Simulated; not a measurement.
# ScCuO2: magnetic states, part 2 of 4

The task, for ScCuO2: make a base run at the listed cell, then find which magnetic order is lowest.

DFT PBE, scalar-relativistic, plane waves, PAW for the base; runs at other levels say so in their headings and inputs. Steps at another level of theory say so in their titles or inputs.

## Step 4: Magnetic start: large parallel starting moments

The input, input.yaml:

```yaml
crystal:
  lattice:
    - [1.6077489855, 0.9282343096, 5.69633]
    - [-1.6077489855, 0.9282343096, 5.69633]
    - [0.0, -1.8564686191, 5.69633]
  atoms:
    - { symbol: Sc, position: [0.5, 0.5, 0.5] }
    - { symbol: Cu, position: [0.0, 0.0, 0.0], spin: 2.5 }
    - { symbol: O, position: [0.1052, 0.1052, 0.1052] }
    - { symbol: O, position: [0.8948, 0.8948, 0.8948] }
basis:
  ecutwfc: 420
kpoints:
  mp_grid: { grid: [12, 12, 12] }
hamiltonian:
  xc: pbe
scf:
  occupations: { method: gaussian, width: 0.02 }
output:
  forces: true
  stress: true
  eigenvalues: true
  populations: true
magnetization:
  spin_polarized: true
```

Launch:

```console
$ dft run input.yaml --threads 1 --pin off --max-ram 2560MiB --backend cpu --events-out ev --progress --plain --runs-dir out
```

The log of the run:

```text
Warning: RAYON_NUM_THREADS=1 ignored (pool sized by the plan → 1); use --threads N
basis.fft_grid_basis auto: the FFT boxes are laid along the combinations [[1, 0, -1], [0, 1, -1], [0, 0, 1]] of the cell's own vectors, 3.215, 3.215 and 5.991 Å long. The dense box has 24×24×45 points. Along the cell's own vectors, as sized, it would have 45×45×45, 3.52 times as many. Of the 12 symmetry operations that the crystal satisfies within crystal.symmetry.tolerance (time reversal apart; of a slab, those that keep its plane) the dense box along the cell's own vectors carries 12, and the one as laid loses 8 of those. basis.fft_grid_basis: typed keeps the cell's own vectors: state it where this run's energies or levels are differenced outside the engine with another run's, or held beside a run that keeps those vectors.
Engine: dft, aarch64-unknown-linux-gnu
Pseudopotentials: kind: paw
Pseudopotential: Sc, paw, valence charge 11, recommended cutoff 420 eV (normal), Sc.paw
Pseudopotential: Cu, paw, valence charge 19, recommended cutoff 420 eV (normal), Cu.paw
Pseudopotential: O, paw, valence charge 6, recommended cutoff 420 eV (normal), O.paw
Functional definition: PBE
  parameter kappa = 0.804
  parameter beta = 0.06672455060314922
  exchange = pbe_x(kappa = kappa, mu = beta*pi^2/3)
  correlation = pbe_c(beta = beta)
Crystal: 4 atoms, lattice volume = 51.006 Å³
Basis set: ecut = 420 eV, 1003 PW (Γ), FFT grids on a1−a3, a2−a3, a3, exchange–correlation on 48×48×90 points (8 copies of the dense FFT grid, shifted against one another)
Bands: 27, of which v1, the nominal top of the filled ones, is band 21 counted from 1 (20 counted from 0)
Symmetry: 12 space group operations
Space group: R-3m (ITA 166), of the structure as read, at distance tolerance 3.7e-5 Å
Magnetic group: BNS 166.97 (UNI 1327), of the structure as read, at distance tolerance 3.7e-5 Å
k-points: 189 of 1728
Non-local potential: Sc, projectors of the file, l = 0: 3, l = 1: 2, l = 2: 3, l = 3: 1
Non-local potential: Cu, projectors of the file, l = 0: 3, l = 1: 2, l = 2: 3, l = 3: 1
Non-local potential: O, projectors of the file, l = 0: 2, l = 1: 2, l = 2: 1
PAW form: soft (Blöchl's): semilocal exchange-correlation on the pseudo side does not see the compensation charge
PAW one-centre angular grid: Sc, 590 points (default); XC on 64 Gauss nodes
PAW one-centre angular grid: Cu, 590 points (default); XC on 64 Gauss nodes
PAW one-centre angular grid: O, 110 points (default); XC on 64 Gauss nodes
Initial density: superposition of atomic densities (chi_scale 0.1, normalization cell, long waves kept (reshape's long-wave potential 0.14 eV rms))
Starting moments: Σ|m| = 2.5 μB on 1 of 4 sites
Initial wavefunctions: pseudopotential atomic-orbital guess
Functional: x = pbe(κ = 0.804, μ = 0.2195149727645171), c = pbe(β = 0.06672455060314922)
iter 1 solved again at ethr=2.13e-3 eV; its pass at ethr=3.10e-3 eV (dr2=8.94e-1 eV) is discarded
SCF iter   1: F=—  HF=-9898.952208 eV  |F-HF|=—  |Δ(HF+E_count)|=         —  Δρ=1.56e-1 (↑1.55e-1 ↓1.56e-1)  dr2=8.96e-1  dr2_m=1.10e1  M=0.000 μB ∫|m|=0.486 μB  β_m=0.30  ethr=2.13e-3  ⟨swp⟩=1.0  Hψ=48465  notcnv=0
preconditioner: auto → none  [insulator: Δε(μ)=0.757 eV  Ē_g=9.140 eV  σ=0.020 eV  W_gap=1.00  n_scr=16 (ndim 8)  ℏωp=26.5 eV  f_vac=0.000  D(μ)=0.00/eV (n_scr^D=0)  ε∞_Penn≈9.4]
SCF iter   2: F=—  HF=-9899.513789 eV  |F-HF|=—  |Δ(HF+E_count)|=   5.62e-1  Δρ=1.14e-1 (↑1.14e-1 ↓1.14e-1)  dr2=2.18e-1  dr2_m=6.00e0  M=0.000 μB ∫|m|=0.360 μB  β_m=0.30  ethr=2.13e-3  ⟨swp⟩=2.5  Hψ=17244  notcnv=0  defer=11
SCF iter   3: F=—  HF=-9899.907006 eV  |F-HF|=—  |Δ(HF+E_count)|=   3.93e-1  Δρ=8.82e-2 (↑8.82e-2 ↓7.72e-2)  dr2=1.01e-1  dr2_m=3.15e0  M=0.000 μB ∫|m|=0.298 μB  β_m=0.30  ethr=5.19e-4  ⟨swp⟩=2.1  Hψ=14874  notcnv=0  defer=439
SCF iter   4: F=—  HF=-9900.125556 eV  |F-HF|=—  |Δ(HF+E_count)|=   2.19e-1  Δρ=6.16e-2 (↑6.00e-2 ↓6.16e-2)  dr2=2.23e-2  dr2_m=1.72e0  M=0.000 μB ∫|m|=0.227 μB  β_m=0.30  ethr=2.41e-4  ⟨swp⟩=2.5  Hψ=16521  notcnv=0  defer=746
SCF iter   5: F=—  HF=-9900.235221 eV  |F-HF|=—  |Δ(HF+E_count)|=   1.10e-1  Δρ=4.70e-2 (↑4.70e-2 ↓4.16e-2)  dr2=1.01e-2  dr2_m=9.18e-1  M=0.000 μB ∫|m|=0.187 μB  β_m=0.30  ethr=5.30e-5  ⟨swp⟩=2.1  Hψ=17531  notcnv=0  defer=744
SCF iter   6: F=—  HF=-9900.285357 eV  |F-HF|=—  |Δ(HF+E_count)|=   5.01e-2  Δρ=3.39e-2 (↑3.39e-2 ↓3.18e-2)  dr2=1.64e-3  dr2_m=5.04e-1  M=0.000 μB ∫|m|=0.146 μB  β_m=0.30  ethr=2.40e-5  ⟨swp⟩=2.0  Hψ=14777  notcnv=0  defer=745
SCF iter   7: F=—  HF=-9900.312373 eV  |F-HF|=—  |Δ(HF+E_count)|=   2.70e-2  Δρ=2.46e-2 (↑2.46e-2 ↓2.42e-2)  dr2=8.98e-5  dr2_m=2.78e-1  M=0.000 μB ∫|m|=0.116 μB  β_m=0.30  ethr=3.91e-6  ⟨swp⟩=2.0  Hψ=16857  notcnv=0  defer=745
SCF iter   8: F=—  HF=-9900.327319 eV  |F-HF|=—  |Δ(HF+E_count)|=   1.49e-2  Δρ=1.82e-2 (↑1.82e-2 ↓1.82e-2)  dr2=5.06e-6  dr2_m=1.55e-1  M=0.000 μB ∫|m|=0.092 μB  β_m=0.30  ethr=2.14e-7  ⟨swp⟩=2.1  Hψ=18427  notcnv=0  defer=745
Mixer restart at iter 8: flushing history
spin-set hold released at iteration 8 (site moments contracting): the magnetisation degrees of freedom join the quasi-Newton model from the next iteration; the mixer history was flushed
SCF iter   9: F=—  HF=-9900.335692 eV  |F-HF|=—  |Δ(HF+E_count)|=   8.37e-3  Δρ=1.36e-2 (↑1.36e-2 ↓1.36e-2)  dr2=2.39e-6  dr2_m=8.64e-2  M=0.000 μB ∫|m|=0.073 μB  β_m=0.65  ethr=1.20e-8  ⟨swp⟩=3.0  Hψ=22484  notcnv=0  defer=745
SCF iter  10: F=—  HF=-9900.347006 eV  |F-HF|=—  |Δ(HF+E_count)|=   1.13e-2  Δρ=4.77e-4 (↑3.54e-4 ↓4.77e-4)  dr2=9.52e-6  dr2_m=7.91e-5  M=0.000 μB ∫|m|=0.011 μB  β_m=0.82  ethr=5.68e-9  ⟨swp⟩=4.0  Hψ=28669  notcnv=0  defer=745
SCF iter  11: F=—  HF=-9900.347198 eV  |F-HF|=—  |Δ(HF+E_count)|=   1.93e-4  Δρ=5.31e-4 (↑5.31e-4 ↓1.65e-4)  dr2=1.57e-4  dr2_m=2.06e-5  M=0.000 μB ∫|m|=0.005 μB  β_m=0.79  ethr=5.68e-9  ⟨swp⟩=2.9  Hψ=20149  notcnv=0  defer=745
SCF iter  12: F=—  HF=-9900.347252 eV  |F-HF|=—  |Δ(HF+E_count)|=   5.36e-5  Δρ=6.23e-4 (↑3.79e-4 ↓6.23e-4)  dr2=3.54e-4  dr2_m=9.09e-6  M=0.000 μB ∫|m|=0.003 μB  β_m=0.57  ethr=5.68e-9  ⟨swp⟩=3.0  Hψ=22132  notcnv=0  defer=745
SCF iter  13: F=—  HF=-9900.347201 eV  |F-HF|=—  |Δ(HF+E_count)|=   5.10e-5  Δρ=1.75e-4 (↑8.85e-5 ↓1.75e-4)  dr2=2.39e-5  dr2_m=1.18e-6  M=0.000 μB ∫|m|=0.001 μB  β_m=0.70  ethr=5.68e-9  ⟨swp⟩=2.6  Hψ=19275  notcnv=0  defer=745
SCF iter  14: F=—  HF=-9900.347411 eV  |F-HF|=—  |Δ(HF+E_count)|=   2.10e-4  Δρ=3.31e-5 (↑2.55e-5 ↓3.31e-5)  dr2=9.94e-7  dr2_m=1.09e-7  M=0.000 μB ∫|m|=0.000 μB  β_m=0.58  ethr=5.68e-9  ⟨swp⟩=2.0  Hψ=17760  notcnv=0  defer=745
SCF iter  15: F=—  HF=-9900.347411 eV  |F-HF|=—  |Δ(HF+E_count)|=   2.32e-8  Δρ=4.71e-6 (↑4.71e-6 ↓2.83e-6)  dr2=1.45e-8  dr2_m=2.62e-9  M=0.000 μB ∫|m|=0.000 μB  β_m=0.55  ethr=2.38e-10  ⟨swp⟩=6.6  Hψ=41177  notcnv=0
SCF iter  16: F=—  HF=-9900.347411 eV  |F-HF|=—  |Δ(HF+E_count)|=   3.65e-9  Δρ=1.74e-6 (↑1.74e-6 ↓1.21e-6)  dr2=4.41e-9  dr2_m=2.36e-10  M=0.000 μB ∫|m|=0.000 μB  β_m=0.52  ethr=3.46e-11  ⟨swp⟩=3.0  Hψ=25081  notcnv=0
SCF iter  17: F=—  HF=-9900.347411 eV  |F-HF|=—  |Δ(HF+E_count)|=  5.02e-10  Δρ=6.47e-7 (↑6.47e-7 ↓6.34e-7)  dr2=1.84e-10  dr2_m=5.90e-11  M=0.000 μB ∫|m|=0.000 μB  β_m=0.61  ethr=1.05e-11  ⟨swp⟩=3.0  Hψ=21342  notcnv=0
SCF iter  18: F=-9900.347411 eV  HF=-9900.347411 eV  |F-HF|=7.28e-12  |Δ(HF+E_count)|=  8.00e-11  Δρ=1.80e-7 (↑1.38e-7 ↓1.80e-7)  dr2=4.80e-12  dr2_m=7.79e-12  M=0.000 μB ∫|m|=0.000 μB  ethr=1.00e-12  ⟨swp⟩=2.0  Hψ=19656  notcnv=0
SCF 1 converged in 18 iterations: F = -9900.347411 eV  dr2 = 4.80e-12
WARN: the starting moments were not kept: the SCF closed with an absolute magnetisation of 3.2e-6 μB, where they sum to 2.5 μB in size (1 site). That is at most 0.1 of that sum. Measured as dr2_m measures the in/out step, that magnetisation stands 2.4e-12 eV from none, at or under the dr2_threshold of 1.0e-7 eV: it is no larger than a step whose dr2_m would equal this threshold. The system may hold no moment; this SCF shows only that its start led to no more than that. To try another start: raise the starting moments (crystal.atoms[].spin, magnetization.per_species, magnetization.initial_magnetization, or on a non-collinear deck that types none of these the spinor_matrix: blocks that start its atoms; where the total moment is fixed, keep their sum and leave initial_magnetization as it is; typed ones take the place of any that the run laid by itself, positive ones on a crystal's lanthanoids without a Hubbard term where scf.initial_density.shell_occupations: [] is typed) or, if the notice of its spin-set hold's release reads "site moments contracting" or "site moments show no strong build", lengthen the hold (scf.mixing.spin_hold: { on: { confirm: 4 } }). Each may lead to a state that holds a moment. A second SCF, from the converged charge density, with the starting moments and any scf.initial_density.shell_occupations laid on it anew, would have followed, and was not run: the deck does not ask for one (magnetization.retry_lost_moments is false, the default). To let it run, set magnetization.retry_lost_moments: true and run the deck again, where that key's refused combinations let it; where memory then withholds it, that run's warning says so.
SCF converged after 18 iterations
Magnetization: 0.0000 μB (21.0000 up, 21.0000 down)
Absolute magnetization: 0.0000 μB (∫|ρ↑−ρ↓|, with the PAW one-centre terms)
Spin contamination: 0.0000 ħ² per cell (⟨S²⟩ above its minimum at these occupations)
Per-site moments (μB) at R_I (Å): [(-2.892251922430458e-7, 0.8798754304787753), (-4.1032408680826084e-7, 0.7415767210499997), (5.360096806577592e-7, 0.74157672105), (5.360096807660995e-7, 0.7415767210499997)]
Free energy (F): -9900.347411 eV
Harris-Foulkes:  -9900.347411 eV  (|F-HF|=7.28e-12)
Internal energy: -9900.347411 eV  (E = F + TS)
E sigma→0 (E₀):  -9900.347411 eV
Fermi energy:    10.622284 eV
--- Per-component energies (eV) ---
  E_band       = -629.160307
  E_kinetic    = 914.002174
  E_local      = -6619.914213  (includes V_loc(G=0)·N_el)
  E_nonlocal   = 568.909461
  E_hartree    = 2792.102512
  E_xc         = -342.275322
  E_vxc        = -434.070830  (∫ρ·V_xc dr)
  E_paw        = -2936.241335  (= ΣΔE_a)
  E_vpaw       = -642.297056  (= ΣTr[D̂ρ^β])
  E_aug_tail   = 0.005195  (compensation charges beyond the density's cutoff)
  E_ewald      = -4276.935885
  E_smearing   = -0.000000  (= −TS)
  E_closure    = 0.000000  (closes the sum)
  Σ components = -9900.347411   (vs F -9900.347411, Δ=0.00e0)
--- Forces (eV/Å), atoms counted from 1 ---
  atom   1  Sc    -0.00000000     0.00000000    -0.00000000
  atom   2  Cu    -0.00000000     0.00000000     0.00000000
  atom   3  O     -0.00000000     0.00000000     0.90578816
  atom   4  O      0.00000000    -0.00000000    -0.90578816
  max |Σ_I F_I| component: 4.63e-18 eV/Å
--- Stress (GPa, compression-positive) ---
        1.297357       0.000000       0.000000
        0.000000       1.297357       0.000000
        0.000000       0.000000       5.937639
  P = ⅓ Tr σ = 2.8441 GPa (28.441 kbar)
--- Band table (eV; the first three rows and the last of 378) ---
  k-point 0 ↑: bands = ["-101.6885", "-59.2948", "-58.9734", "-58.9734", "-39.3697", "-18.1426", "-17.7962", "-17.7962", "-9.2001", "-7.9775", "2.8331", "5.0994", "5.0994", "6.3082", "6.6867", "7.3201", "7.3201", "8.2494", "8.2494", "8.6461", "8.6461", "12.1259", "12.8041", "12.8041", "13.6884", "15.7454", "15.7454"]
  k-point 1 ↑: bands = ["-101.6885", "-59.2948", "-58.9736", "-58.9734", "-39.3656", "-18.1318", "-17.8389", "-17.8032", "-9.1351", "-8.0064", "2.9130", "4.9660", "5.1366", "6.4177", "6.5640", "7.2264", "7.3213", "8.2388", "8.2805", "8.6630", "8.6737", "12.2281", "12.7777", "12.9005", "13.6931", "15.4485", "15.7285"]
  k-point 2 ↑: bands = ["-101.6884", "-59.2947", "-58.9744", "-58.9736", "-39.3545", "-18.1031", "-17.9523", "-17.8222", "-8.9601", "-8.0843", "3.1355", "4.7352", "5.2391", "6.1148", "6.5846", "6.9926", "7.4542", "8.2249", "8.3604", "8.7240", "8.7470", "12.4793", "12.7125", "13.1481", "13.6929", "15.1423", "15.6902"]
  k-point 188 ↓: bands = ["-101.6885", "-59.2948", "-58.9734", "-58.9734", "-39.3697", "-18.1451", "-17.7962", "-17.7962", "-8.9944", "-8.2369", "4.1478", "4.5140", "5.3769", "5.3769", "6.5280", "6.5280", "6.7568", "8.2541", "8.2541", "9.3187", "9.3187", "12.7710", "12.7710", "13.2413", "13.7756", "15.3274", "15.5448"]
--- Löwdin populations: 4 sites ---
  site symbol       q [e]    m [muB]
     0     Sc      9.8592    -0.0000
     1     Cu     18.3935     0.0000
     2      O      6.8039     0.0000
     3      O      6.8039     0.0000
  spilling = 0.003320 (of n_electrons = 42.000000)
```

It took 45 s on 1 thread of Arm Neoverse V2, shared host; peak memory 0.63 GiB.

Read-out: -2475.0869 eV/atom at zero smearing, pressure 2.84 GPa, largest force 0.906 eV/Å and a gap of 2.10 eV on the mesh. The moments have vanished. The log warns that the starting moments were lost.

(Continued in part 3 of 4.)
